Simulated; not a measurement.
**GaFe: energy of spin spirals**

Aim: the energy of flat spin spirals in GaFe along Γ to M, by the generalised Bloch theorem, without spin-orbit coupling. Methods of the runs shown: PAW.

Computed with an electronic-structure code (DFT, PBEsol, PAW with the program's default frozen-core files, scalar-relativistic, unless a step's input says otherwise).

### 1 Starting point

Symmetry: P-6m2, No. 187, hexagonal system. The conventional cell has a = 2.748 Å, b = 2.748 Å, c = 4.031 Å, α = 90.00°, β = 90.00°, γ = 120.00°. Ga (site symmetry -6m2) is surrounded by 6 Fe at 2.56 Å and 6 Ga at 2.75 Å. Fe (site symmetry -6m2) is surrounded by 6 Ga at 2.56 Å and 6 Fe at 2.75 Å.

Coordinates:

```cif
data_structure
_symmetry_space_group_name_H-M 'P-6m2'
_symmetry_Int_Tables_number 187
_cell_length_a 2.7481
_cell_length_b 2.7481
_cell_length_c 4.0308
_cell_angle_alpha 90.000
_cell_angle_beta 90.000
_cell_angle_gamma 120.000
_cell_volume 26.36
loop_
_atom_site_label
_atom_site_type_symbol
_atom_site_symmetry_multiplicity
_atom_site_Wyckoff_symbol
_atom_site_fract_x
_atom_site_fract_y
_atom_site_fract_z
_atom_site_occupancy
Ga1 Ga 1 b 0.00000 0.00000 0.50000 1
Fe1 Fe 1 e 0.66667 0.33333 0.00000 1
```

The file gives the conventional cell by its symmetry; the runs use the cell typed in the input.

Atoms are numbered in the order of the input: Ga1, Fe2.

### 2 Free moments from the typed start, PAW

Input file input.yaml:

```yaml
crystal:
  lattice:
    - [2.7481305258, 0.0, 0.0]
    - [-1.3740652629, 2.3799508482, 0.0]
    - [0.0, 0.0, 4.030782]
  atoms:
    - { symbol: Ga, position: [0.0, 0.0, 0.5] }
    - { symbol: Fe, position: [0.6666666667, 0.3333333333, 0.0], spin: 3.0 }
magnetization:
  spin_polarized: true
kpoints:
  mp_grid: { grid: [12, 12, 7] }
scf:
  occupations: { method: fermi_dirac, width: 0.03 }
  lower_state_search: "off"
hamiltonian:
  xc: pbesol
  pseudopotentials: { kind: paw }
output:
  forces: true
  stress: true
  eigenvalues: true
```

Command:

```
$ dft run input.yaml --threads 2 --pin off --max-ram 5120MiB --backend cpu --events-out ev --progress --plain --runs-dir out
```

Output (excerpt; [...] marks lines left out):

```text
[...]
Pseudopotentials: kind: paw
Pseudopotential: Ga, paw, valence charge 13, recommended cutoff 420 eV (normal)
Pseudopotential: Fe, paw, valence charge 16, recommended cutoff 420 eV (normal)
Functional definition: PBEsol
[...]
Crystal: 2 atoms, lattice volume = 26.363 Å³
Basis set: ecut = 420 eV, 523 PW (Γ), exchange–correlation on 40×40×54 points (8 copies of the dense FFT grid, shifted against one another)
Bands: 20, of which v1, the nominal top of the filled ones, is band 15 counted from 1 (14 counted from 0)
Symmetry: 12 space group operations
Space group: P-6m2 (ITA 187), of the structure as read, at distance tolerance 3.0e-5 Å
Magnetic group: BNS 187.209 (UNI 1439), of the structure as read, at distance tolerance 3.0e-5 Å
k-points: 76 of 1008 (time reversal used)
[...]
Starting moments: Σ|m| = 3 μB on 1 of 2 sites
[...]
SCF iter   1: F=—  HF=-8192.521568 eV  |F-HF|=—  |Δ(HF+E_count)|=         —  Δρ=5.04e-2 (↑2.91e-2 ↓5.04e-2)  dr2=1.50e0  dr2_m=2.64e-1  M=2.182 μB ∫|m|=2.419 μB  β_m=0.30  ethr=3.10e-3  ⟨swp⟩=4.9  Hψ=12570  notcnv=0
[...]
spin-set hold released at iteration 2 (the charge has settled, or the pull on large starting moments outlasts its swing): the magnetisation degrees of freedom join the quasi-Newton model from the next iteration; the mixer history was flushed
[...]
SCF iter  12: F=-8192.202946 eV  HF=-8192.202946 eV  |F-HF|=5.10e-9  |Δ(HF+E_count)|=   4.84e-8  Δρ=4.52e-6 (↑2.16e-6 ↓4.52e-6)  dr2=5.83e-9  dr2_m=9.42e-10  M=2.036 μB ∫|m|=2.333 μB  ethr=9.09e-11  ⟨swp⟩=2.0  Hψ=9801  notcnv=0
[...]
SCF converged after 12 iterations
Magnetization: 2.0364 μB (15.5182 up, 13.4818 down)
Absolute magnetization: 2.3284 μB (∫|ρ↑−ρ↓|, with the PAW one-centre terms)
Spin contamination: 0.0683 ħ² per cell (⟨S²⟩ above its minimum at these occupations)
Per-site moments (μB) at R_I (Å): [(-0.06108507914768784, 1.058061133985985), (2.1559785707076298, 1.058061133985985)]
Free energy (F): -8192.202946 eV
[...]
E sigma→0 (E₀):  -8192.200622 eV
Entropy (-TS):   -0.004648 eV (-2.324 meV/atom)
Fermi energy:    15.262113 eV
[...]
--- Forces (eV/Å), atoms counted from 1 ---
  atom   1  Ga    -0.00000000    -0.00000000     0.00000000
  atom   2  Fe     0.00000000     0.00000000     0.00000000
[...]
--- Stress (GPa, compression-positive) ---
       -6.925293       0.000000       0.000000
        0.000000      -6.925293       0.000000
        0.000000       0.000000      -6.663225
  P = ⅓ Tr σ = -6.8379 GPa (-68.379 kbar)
--- Band table (eV; the first three rows and the last of 152) ---
  k-point 0 ↑: bands = ["-72.5678", "-38.8216", "-38.6538", "-38.6538", "0.2927", "0.3412", "0.3412", "0.6316", "0.6316", "3.6424", "11.4761", "13.0152", "13.1164", "13.1164", "13.7069", "13.7069", "18.0684", "28.9425", "28.9425", "31.8478"]
[...]
```

Run time: 6.6 s. Hardware: 2 threads of AMD EPYC 7B13 (Zen 3), shared host; peak memory 0.43 GiB.

Result: total moment 2.04 μB; site moments Ga1 -0.06, Fe2 2.16 μB; pressure -6.84 GPa; no gap.

### 3 Spiral at q = 0, PAW

Input file input.yaml:

```yaml
crystal:
  lattice:
    - [2.7481305258, 0.0, 0.0]
    - [-1.3740652629, 2.3799508482, 0.0]
    - [0.0, 0.0, 4.030782]
  atoms:
    - { symbol: Ga, position: [0.0, 0.0, 0.5] }
    - { symbol: Fe, position: [0.6666666667, 0.3333333333, 0.0], spin: 2.2, spin_axis: [1.0, 0.0, 0.0] }
magnetization:
  noncollinear: true
  spin_spiral: { q: [0.0, 0.0, 0.0] }
kpoints:
  mp_grid: { grid: [12, 12, 7] }
scf:
  occupations: { method: fermi_dirac, width: 0.03 }
  lower_state_search: "off"
hamiltonian:
  xc: pbesol
  pseudopotentials: { kind: paw }
output:
  eigenvalues: false
```

Command:

```
$ dft run input.yaml --threads 2 --pin off --max-ram 5120MiB --backend cpu --events-out ev --progress --plain --runs-dir out
```

Output (excerpt; [...] marks lines left out):

```text
settings of this run that can trade accuracy for cost: output.eigenvalues: false. Do not mix this run's numbers with those of runs without the same settings; the input reference describes each key
[...]
Pseudopotentials: kind: paw
Pseudopotential: Ga, paw, valence charge 13, recommended cutoff 420 eV (normal)
Pseudopotential: Fe, paw, valence charge 16, recommended cutoff 420 eV (normal)
Functional definition: PBEsol
[...]
Crystal: 2 atoms, lattice volume = 26.363 Å³
Basis set: ecut = 420 eV, 523 PW (Γ)
Bands: 38, of which v1, the nominal top of the filled ones, is band 29 counted from 1 (28 counted from 0)
Symmetry: 12 space group operations
k-points: 76 of 1008
Spin spiral: q = (0, 0, 0) of the reciprocal vectors; moments are told in the frame that turns with it, a site's in that at the site
[...]
Starting moments: Σ|m| = 2.2 μB on 1 of 2 sites
[...]
SCF iter  13: F=-8192.202946 eV  HF=-8192.202946 eV  |F-HF|=6.04e-10  |Δ(HF+E_count)|=   4.07e-8  Δρ=6.54e-6  dr2=1.76e-9  dr2_m=2.59e-9  ethr=4.58e-11  |M|=2.04e0 ∫|m|=2.33e0 μB  |m|>n=0.0e0 m-floor=0.0e0 τ_xc=5.8e-10 mc-row=0.0e0  ⟨swp⟩=1.0  Hψ=8133  notcnv=0
[...]
SCF converged after 13 iterations
Magnetization: |M| = 2.0364 μB,  M = (+2.0364, +0.0000, +0.0000) μB
Absolute magnetization: 2.3288 μB (∫|m|, with the PAW one-centre terms)
  site 0: m = (-0.0611, -0.0000, +0.0000) μB, |m| = 0.0611 μB  (R = 1.06 Å)
  site 1: m = (+2.1560, +0.0000, +0.0000) μB, |m| = 2.1560 μB  (R = 1.06 Å)
Free energy (F): -8192.202946 eV
[...]
E sigma→0 (E₀):  -8192.200622 eV
Entropy (-TS):   -0.004648 eV (-2.324 meV/atom)
Fermi energy:    15.262094 eV
[...]
settings of this run that can trade accuracy for cost: output.eigenvalues: false. Do not mix this run's numbers with those of runs without the same settings; the input reference describes each key
```

It took 15 s on 2 threads of AMD EPYC 7B13 (Zen 3), shared host; peak memory 0.49 GiB.

In short: moment of the cell in the turning frame 2.04 μB; moments (x, y, z) Ga1 (-0.06, 0.00, 0.00), Fe2 (2.16, 0.00, 0.00) μB.

### 4 Spiral at 0.167 of the way from Γ to M, PAW

input.yaml: that of step 3 with these lines changed.

```diff
@@ -10,5 +10,5 @@
   noncollinear: true
-  spin_spiral: { q: [0.0, 0.0, 0.0] }
+  spin_spiral: { q: [0.0833333333, 0.0, 0.0] }
 kpoints:
-  mp_grid: { grid: [12, 12, 7] }
+  mp_grid: { grid: [12, 12, 7], shift: [0.5, 0.0, 0.0] }
 scf:
```

Command:

```
$ dft run input.yaml --threads 2 --pin off --max-ram 5120MiB --backend cpu --events-out ev --progress --plain --runs-dir out
```

Output (excerpt; [...] marks lines left out):

```text
settings of this run that can trade accuracy for cost: output.eigenvalues: false. Do not mix this run's numbers with those of runs without the same settings; the input reference describes each key
[...]
Pseudopotentials: kind: paw
Pseudopotential: Ga, paw, valence charge 13, recommended cutoff 420 eV (normal)
Pseudopotential: Fe, paw, valence charge 16, recommended cutoff 420 eV (normal)
Functional definition: PBEsol
[...]
Crystal: 2 atoms, lattice volume = 26.363 Å³
Basis set: ecut = 420 eV, 523 PW (Γ)
Bands: 38, of which v1, the nominal top of the filled ones, is band 29 counted from 1 (28 counted from 0)
Symmetry: 4 space group operations
k-points: 168 of 1008
Spin spiral: q = (0.0833333333, 0, 0) of the reciprocal vectors; moments are told in the frame that turns with it, a site's in that at the site
[...]
Starting moments: Σ|m| = 2.2 μB on 1 of 2 sites
[...]
SCF iter  13: F=-8192.191348 eV  HF=-8192.191348 eV  |F-HF|=3.63e-9  |Δ(HF+E_count)|=   2.22e-7  Δρ=1.56e-5  dr2=1.87e-8  dr2_m=1.53e-8  ethr=1.63e-10  |M|=2.03e0 ∫|m|=2.34e0 μB  |m|>n=0.0e0 m-floor=0.0e0 τ_xc=5.2e-3 mc-row=0.0e0  ⟨swp⟩=3.0  Hψ=16668  notcnv=0
[...]
SCF converged after 13 iterations
Magnetization: |M| = 2.0284 μB,  M = (+2.0284, +0.0006, +0.0000) μB
Absolute magnetization: 2.3322 μB (∫|m|, with the PAW one-centre terms)
  site 0: m = (-0.0589, +0.0006, +0.0000) μB, |m| = 0.0589 μB  (R = 1.06 Å)
  site 1: m = (+2.1539, +0.0001, +0.0000) μB, |m| = 2.1539 μB  (R = 1.06 Å)
Free energy (F): -8192.191348 eV
[...]
E sigma→0 (E₀):  -8192.188588 eV
Entropy (-TS):   -0.005521 eV (-2.761 meV/atom)
Fermi energy:    15.264601 eV
[...]
settings of this run that can trade accuracy for cost: output.eigenvalues: false. Do not mix this run's numbers with those of runs without the same settings; the input reference describes each key
```

It took 35 s on 2 threads of AMD EPYC 7B13 (Zen 3), shared host; peak memory 0.63 GiB.

In short: moment of the cell in the turning frame 2.03 μB; moments (x, y, z) Ga1 (-0.06, 0.00, 0.00), Fe2 (2.15, 0.00, 0.00) μB.

### 5 Spiral at 0.333 of the way from Γ to M, PAW

input.yaml: that of step 4 with these lines changed.

```diff
@@ -10,5 +10,5 @@
   noncollinear: true
-  spin_spiral: { q: [0.0833333333, 0.0, 0.0] }
+  spin_spiral: { q: [0.1666666667, 0.0, 0.0] }
 kpoints:
-  mp_grid: { grid: [12, 12, 7], shift: [0.5, 0.0, 0.0] }
+  mp_grid: { grid: [12, 12, 7] }
 scf:
```

Command:

```
$ dft run input.yaml --threads 2 --pin off --max-ram 5120MiB --backend cpu --events-out ev --progress --plain --runs-dir out
```

Output (excerpt; [...] marks lines left out):

```text
settings of this run that can trade accuracy for cost: output.eigenvalues: false. Do not mix this run's numbers with those of runs without the same settings; the input reference describes each key
[...]
Pseudopotentials: kind: paw
Pseudopotential: Ga, paw, valence charge 13, recommended cutoff 420 eV (normal)
Pseudopotential: Fe, paw, valence charge 16, recommended cutoff 420 eV (normal)
Functional definition: PBEsol
[...]
Crystal: 2 atoms, lattice volume = 26.363 Å³
Basis set: ecut = 420 eV, 523 PW (Γ)
Bands: 38, of which v1, the nominal top of the filled ones, is band 29 counted from 1 (28 counted from 0)
Symmetry: 4 space group operations
k-points: 172 of 1008
Spin spiral: q = (0.1666666667, 0, 0) of the reciprocal vectors; moments are told in the frame that turns with it, a site's in that at the site
[...]
Starting moments: Σ|m| = 2.2 μB on 1 of 2 sites
[...]
SCF iter  13: F=-8192.166363 eV  HF=-8192.166363 eV  |F-HF|=3.57e-9  |Δ(HF+E_count)|=   2.13e-7  Δρ=1.56e-5  dr2=2.13e-8  dr2_m=1.70e-8  ethr=9.91e-11  |M|=2.02e0 ∫|m|=2.34e0 μB  |m|>n=0.0e0 m-floor=0.0e0 τ_xc=9.0e-3 mc-row=0.0e0  ⟨swp⟩=3.0  Hψ=17206  notcnv=0
[...]
SCF converged after 13 iterations
Magnetization: |M| = 2.0247 μB,  M = (+2.0247, +0.0028, +0.0000) μB
Absolute magnetization: 2.3389 μB (∫|m|, with the PAW one-centre terms)
  site 0: m = (-0.0508, +0.0032, +0.0000) μB, |m| = 0.0509 μB  (R = 1.06 Å)
  site 1: m = (+2.1581, +0.0005, +0.0000) μB, |m| = 2.1581 μB  (R = 1.06 Å)
Free energy (F): -8192.166363 eV
[...]
E sigma→0 (E₀):  -8192.163375 eV
Entropy (-TS):   -0.005975 eV (-2.988 meV/atom)
Fermi energy:    15.248845 eV
[...]
settings of this run that can trade accuracy for cost: output.eigenvalues: false. Do not mix this run's numbers with those of runs without the same settings; the input reference describes each key
```

It took 39 s on 2 threads of AMD EPYC 7B13 (Zen 3), shared host; peak memory 0.61 GiB.

Read from it: moment of the cell in the turning frame 2.02 μB; moments (x, y, z) Ga1 (-0.05, 0.00, 0.00), Fe2 (2.16, 0.00, 0.00) μB.

(Continued in part 2 of 2.)
